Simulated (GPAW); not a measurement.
## PtRh3 in GPAW: the effect of target pressure

PtRh3:

```xyz
4
Lattice="3.8405 0.0000 0.0000 0.0000 3.8405 0.0000 0.0000 0.0000 3.8405" Properties=species:S:1:pos:R:3 pbc="T T T"
Pt    1.9202    1.9202    1.9202
Rh    0.0000    0.0000    1.9202
Rh    0.0000    1.9202    0.0000
Rh    1.9202    0.0000    0.0000
```

The cell comes from a database or a generator and needn't be the stable form of this composition.

Alike in all runs:

| Property | Result |
| --- | --- |
| Program | GPAW 26.7.0 |
| Task | relaxation of cell and atoms |
| Functional | PBEsol |
| Potentials or basis | PAW data sets generated in the run's folder for this functional |
| Cutoff | 600 eV |
| Basis | pw |
| k mesh | 6 × 6 × 6 |
| Occupations | fermi-dirac, width 0.05 eV |
| Spin | no spin polarisation |

Each run relaxes the cell or the atoms first.

```tsv
target pressure	target pressure	relaxed volume (Å³/atom)
0 GPa	-	13.95
2 GPa	2 GPa	13.86
5 GPa	5 GPa	13.73
10 GPa	10 GPa	?
20 GPa	20 GPa	13.16
30 GPa	30 GPa	12.83
```

Question: What does the run with target pressure 10 GPa give?

Answer: Relaxed volume 13.52 Å³/atom.

Worked out: In Murnaghan's law V^(-B') rises as a straight line in P. The other rows fit best with B' = 3.5, V0 = 13.95 Å³/atom and B0 = 309 GPa, which gives 13.53 Å³/atom at 10 GPa, against the run's 13.52.

Caveats: the real-space grid changes only in steps as the cell moves.

Time and hardware: 6 timed runs behind this (PBEsol cell relaxation; inputs of 4 atoms) took 77 s to 2 min of wall time each (median 99 s), on one thread of Intel Xeon 6975P-C (Granite Rapids). The hosts were shared with other jobs.
